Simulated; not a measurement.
# C₆H₁₈AlN₃: one molecule under many settings, part 2 of 2

Gaussian basis; the settings change from run to run. The steps go on from the part before.

### Step 8. BLYP/pcseg-2

Set apart from the defaults: coordinates scaled by 0.96, density fitting with cc-pVTZ-jkfit, D4 dispersion.

Contents of in.yaml:

```yaml
crystal:
  periodic: [false, false, false]
  atoms:
    - {symbol: C, position_ang: [-2.455354, 0.118416, -1.193176]}
    - {symbol: N, position_ang: [-1.578272, -0.551299, -0.360063]}
    - {symbol: C, position_ang: [-2.123416, -1.716881, 0.145858]}
    - {symbol: Al, position_ang: [-0.003319, -0.001331, 0.001195]}
    - {symbol: N, position_ang: [0.349044, 1.668177, -0.046073]}
    - {symbol: C, position_ang: [1.602213, 2.183659, -0.321032]}
    - {symbol: C, position_ang: [-0.585642, 2.660152, 0.186536]}
    - {symbol: N, position_ang: [1.219672, -1.119761, 0.409698]}
    - {symbol: C, position_ang: [2.301512, -0.816960, 1.215816]}
    - {symbol: C, position_ang: [1.242832, -2.431596, -0.026513]}
    - {symbol: H, position_ang: [-2.015044, 0.988025, -1.580632]}
    - {symbol: H, position_ang: [-3.340032, 0.403817, -0.689749]}
    - {symbol: H, position_ang: [-2.748294, -0.480694, -2.012957]}
    - {symbol: H, position_ang: [-1.449669, -2.197716, 0.790115]}
    - {symbol: H, position_ang: [-2.378133, -2.399943, -0.619719]}
    - {symbol: H, position_ang: [-3.006447, -1.527719, 0.694729]}
    - {symbol: H, position_ang: [1.979422, 2.758028, 0.482327]}
    - {symbol: H, position_ang: [2.290143, 1.415589, -0.513548]}
    - {symbol: H, position_ang: [1.586447, 2.814595, -1.168660]}
    - {symbol: H, position_ang: [-1.523297, 2.247262, 0.411425]}
    - {symbol: H, position_ang: [-0.706943, 3.294301, -0.650544]}
    - {symbol: H, position_ang: [-0.306999, 3.275020, 0.999618]}
    - {symbol: H, position_ang: [2.253592, 0.175751, 1.551141]}
    - {symbol: H, position_ang: [2.336993, -1.438457, 2.069788]}
    - {symbol: H, position_ang: [3.220552, -0.939955, 0.708089]}
    - {symbol: H, position_ang: [1.209400, -3.117011, 0.777631]}
    - {symbol: H, position_ang: [0.425075, -2.634028, -0.651419]}
    - {symbol: H, position_ang: [2.120827, -2.644321, -0.574840]}
basis:
  gaussian: {orbitals: pcseg-2, fitting: {mean_field: cc-pVTZ-jkfit}}
hamiltonian: {xc: {name: BLYP}, dispersion: d4}
```

The run is started by

```bash
$ dft run in.yaml --threads 4 --pin off --events-out ev --progress --plain --max-ram 66560MiB --backend cuda --devices 0, --max-vram 37GiB
```

The program printed:

```text
Functional definition: BLYP
  name "BLYP"
  cite "Becke, Phys. Rev. A 38, 3098 (1988) doi:10.1103/PhysRevA.38.3098"
  cite "Lee, Yang & Parr, Phys. Rev. B 37, 785 (1988) doi:10.1103/PhysRevB.37.785"
  parameter beta = 0.0042
  parameter a = 0.04918
  parameter b = 0.132
  parameter c = 0.2533
  parameter d = 0.349
  exchange = b88_x(beta = beta)
  correlation = lyp_c(a = a, b = b, c = c, d = d)
1372 factors; integrals over basis functions are off by at most 7.6e-1 eV
mean field evaluation 1: about -17527.3234 eV, gradient 1.6e2 eV
mean field evaluation 2: about -17231.9714 eV, gradient 3.5e2 eV
mean field evaluation 4: about -17579.1156 eV, gradient 3.8e1 eV
mean field evaluation 8: about -17581.9666 eV, gradient 3.6e-1 eV
mean field evaluation 16: about -17581.9609 eV, gradient 1.0e-4 eV
mean field -17581.96086000 eV, -646.1251441238 hartree, gradient 8.1e-5 eV, S^2 0.000000; 0 other end points of the search recorded, 0 dependent functions left out
reference -17581.96144068 eV, -646.1251654634 hartree; 44, 44 occupied and 512, 512 virtual orbitals, 1372 factors
Total energy: -17583.59653068 eV, -646.1852539126 hartree
```

Wall time 13 s (1 × H100 (card shared with other runs) with 4 threads of AMD EPYC 7R13, shared host); peak host memory 0.99 GiB.

### Step 9. wPBEh/cc-pVTZ-DK

This run has atoms shaken by 0.15 Å, finite nuclei.

Contents of in.yaml:

```yaml
crystal:
  periodic: [false, false, false]
  atoms:
    - {symbol: C, position_ang: [-2.535043, 0.242994, -1.230198]}
    - {symbol: N, position_ang: [-1.664997, -0.262477, -0.399141]}
    - {symbol: C, position_ang: [-2.205052, -1.689401, 0.155170]}
    - {symbol: Al, position_ang: [0.323812, 0.069452, -0.227002]}
    - {symbol: N, position_ang: [0.129857, 1.677821, -0.166221]}
    - {symbol: C, position_ang: [1.660991, 2.125584, -0.360382]}
    - {symbol: C, position_ang: [-0.666012, 2.883585, 0.104465]}
    - {symbol: N, position_ang: [1.236697, -1.176339, 0.422330]}
    - {symbol: C, position_ang: [2.608990, -0.760028, 1.356472]}
    - {symbol: C, position_ang: [1.370318, -2.820134, -0.168849]}
    - {symbol: H, position_ang: [-1.990171, 0.999699, -1.781254]}
    - {symbol: H, position_ang: [-3.614624, 0.415369, -0.834397]}
    - {symbol: H, position_ang: [-2.779688, -0.482836, -2.193322]}
    - {symbol: H, position_ang: [-1.708740, -2.247912, 0.922340]}
    - {symbol: H, position_ang: [-2.427851, -2.577455, -0.457187]}
    - {symbol: H, position_ang: [-3.132468, -1.633577, 0.795711]}
    - {symbol: H, position_ang: [1.895045, 2.837997, 0.132037]}
    - {symbol: H, position_ang: [2.350672, 1.137004, -0.327674]}
    - {symbol: H, position_ang: [1.700758, 2.964941, -1.142500]}
    - {symbol: H, position_ang: [-1.451126, 2.452375, 0.416257]}
    - {symbol: H, position_ang: [-0.760763, 3.323511, -0.380085]}
    - {symbol: H, position_ang: [-0.360950, 3.360120, 0.978696]}
    - {symbol: H, position_ang: [2.400959, 0.422947, 1.677895]}
    - {symbol: H, position_ang: [2.264995, -1.383830, 2.406542]}
    - {symbol: H, position_ang: [3.391020, -0.771602, 0.597429]}
    - {symbol: H, position_ang: [1.275023, -3.315795, 0.579289]}
    - {symbol: H, position_ang: [0.320515, -2.901505, -0.535086]}
    - {symbol: H, position_ang: [2.188010, -2.790238, -0.671202]}
basis:
  gaussian: {orbitals: cc-pVTZ-DK, nuclear_model: gaussian}
hamiltonian: {xc: {name: wPBEh}}
output: {forces: true}
```

Same command.

The program printed, cut to the lines that bear on the results:

```text
Functional definition: wPBEh
  name "wPBEh"
  cite "Heyd, Scuseria & Ernzerhof, J. Chem. Phys. 118, 8207 (2003) doi:10.1063/1.1564060"
  cite "Krukau, Vydrov, Izmaylov & Scuseria, J. Chem. Phys. 125, 224106 (2006) doi:10.1063/1.2404663"
  cite "Heyd & Scuseria, J. Chem. Phys. 120, 7274 (2004) doi:10.1063/1.1668634"
  cite "Ernzerhof & Perdew, J. Chem. Phys. 109, 3313 (1998) doi:10.1063/1.476928"
  cite "Perdew, Burke & Ernzerhof, Phys. Rev. Lett. 77, 3865 (1996) doi:10.1103/PhysRevLett.77.3865"
  parent pbe
[...]
2945 factors; their error is unknown
190 factors; integrals over basis functions are off by at most 2.5e-7 eV
[...]
mean field -17571.19507805 eV, -645.7295089345 hartree, gradient 2.2e-5 eV, S^2 0.000000; 0 other end points of the search recorded, 0 dependent functions left out
[...]
Atom 18 at     1.700758     2.964941    -1.142500 Å, force     0.144109    -2.387395    -1.667010 eV/Å
Atom 19 at    -1.451126     2.452375     0.416257 Å, force    -6.567270    -2.502446     1.839866 eV/Å
Atom 20 at    -0.760763     3.323511    -0.380085 Å, force    -8.130426    39.068093   -44.419398 eV/Å
Atom 21 at    -0.360950     3.360120     0.978696 Å, force     1.220835     0.996351     1.533886 eV/Å
Atom 22 at     2.400959     0.422947     1.677895 Å, force     0.672751    -3.123129    -0.850687 eV/Å
Atom 23 at     2.264995    -1.383830     2.406542 Å, force     2.402942     1.408067    -3.208386 eV/Å
Atom 24 at     3.391020    -0.771602     0.597429 Å, force     0.700243    -0.809166     1.170232 eV/Å
Atom 25 at     1.275023    -3.315795     0.579289 Å, force     0.144137    -6.088461     9.282170 eV/Å
Atom 26 at     0.320515    -2.901505    -0.535086 Å, force     1.233440     0.028269    -1.217232 eV/Å
Atom 27 at     2.188010    -2.790238    -0.671202 Å, force     4.716619    -0.523017    -3.708782 eV/Å
Dipole moment:     0.912640     0.006792     0.175812 e Å
```

It took 15 s on 1 × H100 (card shared with other runs) with 4 threads of AMD EPYC 7R13, shared host; peak host memory 1.5 GiB.

Largest force 59.712 eV/Å, dipole 4.46 D.

### Step 10. r2SCAN0/def2-SVP

This run has density fitting with def2-universal-jkfit.

Contents of in.yaml:

```yaml
crystal:
  periodic: [false, false, false]
  atoms:
    - {symbol: C, position_ang: [-2.557660, 0.123350, -1.242892]}
    - {symbol: N, position_ang: [-1.644033, -0.574270, -0.375066]}
    - {symbol: C, position_ang: [-2.211891, -1.788417, 0.151935]}
    - {symbol: Al, position_ang: [-0.003458, -0.001386, 0.001245]}
    - {symbol: N, position_ang: [0.363587, 1.737684, -0.047993]}
    - {symbol: C, position_ang: [1.668972, 2.274645, -0.334409]}
    - {symbol: C, position_ang: [-0.610044, 2.770992, 0.194308]}
    - {symbol: N, position_ang: [1.270491, -1.166418, 0.426769]}
    - {symbol: C, position_ang: [2.397409, -0.851000, 1.266475]}
    - {symbol: C, position_ang: [1.294617, -2.532913, -0.027618]}
    - {symbol: H, position_ang: [-2.099004, 1.029192, -1.646492]}
    - {symbol: H, position_ang: [-3.479200, 0.420643, -0.718489]}
    - {symbol: H, position_ang: [-2.862806, -0.500723, -2.096830]}
    - {symbol: H, position_ang: [-1.510071, -2.289288, 0.823037]}
    - {symbol: H, position_ang: [-2.477222, -2.499941, -0.645541]}
    - {symbol: H, position_ang: [-3.131715, -1.591374, 0.723676]}
    - {symbol: H, position_ang: [2.061897, 2.872945, 0.502424]}
    - {symbol: H, position_ang: [2.385566, 1.474571, -0.534946]}
    - {symbol: H, position_ang: [1.652549, 2.931870, -1.217354]}
    - {symbol: H, position_ang: [-1.586768, 2.340898, 0.428568]}
    - {symbol: H, position_ang: [-0.736399, 3.431564, -0.677650]}
    - {symbol: H, position_ang: [-0.319791, 3.411479, 1.041269]}
    - {symbol: H, position_ang: [2.347492, 0.183074, 1.615772]}
    - {symbol: H, position_ang: [2.434367, -1.498392, 2.156029]}
    - {symbol: H, position_ang: [3.354742, -0.979119, 0.737593]}
    - {symbol: H, position_ang: [1.259792, -3.246886, 0.810032]}
    - {symbol: H, position_ang: [0.442787, -2.743779, -0.678562]}
    - {symbol: H, position_ang: [2.209194, -2.754501, -0.598792]}
basis:
  gaussian: {orbitals: def2-SVP, fitting: {mean_field: def2-universal-jkfit}}
hamiltonian: {xc: {name: r2SCAN0}}
```

The run is started by

```bash
$ dft run in.yaml --threads 4 --pin off --events-out ev --progress --plain --max-ram 66560MiB --backend cpu
```

The program printed, cut to the lines that bear on the results:

```text
Functional definition: r2SCAN0
  name "r2SCAN0"
  cite "Bursch, Neugebauer, Ehlert & Grimme, J. Chem. Phys. 156, 134105 (2022) doi:10.1063/5.0086040"
  cite "Furness, Kaplan, Ning, Perdew & Sun, J. Phys. Chem. Lett. 11, 8208 (2020) doi:10.1021/acs.jpclett.0c02405"
  cite "Furness, Kaplan, Ning, Perdew & Sun, J. Phys. Chem. Lett. 11, 9248 (2020) doi:10.1021/acs.jpclett.0c03077"
  parent r2scan
[...]
1133 factors; integrals over basis functions are off by at most 2.4e-1 eV
[...]
mean field -17565.82665670 eV, -645.5322230888 hartree, gradient 3.7e-5 eV, S^2 0.000000; 0 other end points of the search recorded, 0 dependent functions left out
reference -17565.82666926 eV, -645.5322235504 hartree; 44, 44 occupied and 190, 190 virtual orbitals, 1133 factors
Total energy: -17565.82666926 eV, -645.5322235504 hartree
```

It took 7 s on 4 threads of AMD EPYC 7R13, shared host; peak memory 0.7 GiB.

### Step 11. The runs in one table

```
             level  charge  multiplicity               geometry  functions  energy (eV)     time
     HF/def2-TZVPP       1             2                relaxed        573   -17494.890     19 s
   PBE0/def2-TZVPD       0             1  relaxed, point charge        538   -17572.583     10 s
  B3LYP5/def2-SVPD       0             1                relaxed        348   -17567.206     12 s
   revPBE0/pcseg-2       0             3                 shaken        556   -17578.630     79 s
r2SCAN/aug-cc-pVDZ       0             3                relaxed        396   -17573.941  1.8 min
    PBEsol/pcseg-2       0             3                relaxed        556   -17508.027     51 s
      BLYP/pcseg-2       0             1                 scaled        556   -17583.597     13 s
  wPBEh/cc-pVTZ-DK       0             1                 shaken        556   -17571.195     15 s
  r2SCAN0/def2-SVP       0             1                relaxed        234   -17565.827      7 s
```

### Step 12. Outcome

The summary covers parts 1 to 2.

| quantity | value |
| --- | --- |
| runs | 9 |
| quickest | r2SCAN0/def2-SVP, 7 s |
| slowest | r2SCAN/aug-cc-pVDZ, 1.8 min |
| spread of total energies, same state and geometry | 1.4 eV |

What this shows: r2SCAN/aug-cc-pVDZ took 15 times as long as r2SCAN0/def2-SVP. The jobs differ in tasks and options as well as level. The totals spread over 1 eV; they can't be compared across methods or bases. At the PBE0-D4/def2-TZVP geometry and in the same state, runs without warnings or point charges leave forces up to 0.25 eV/Å (B3LYP5/def2-SVPD), against 59.7 eV/Å where the atoms were moved.
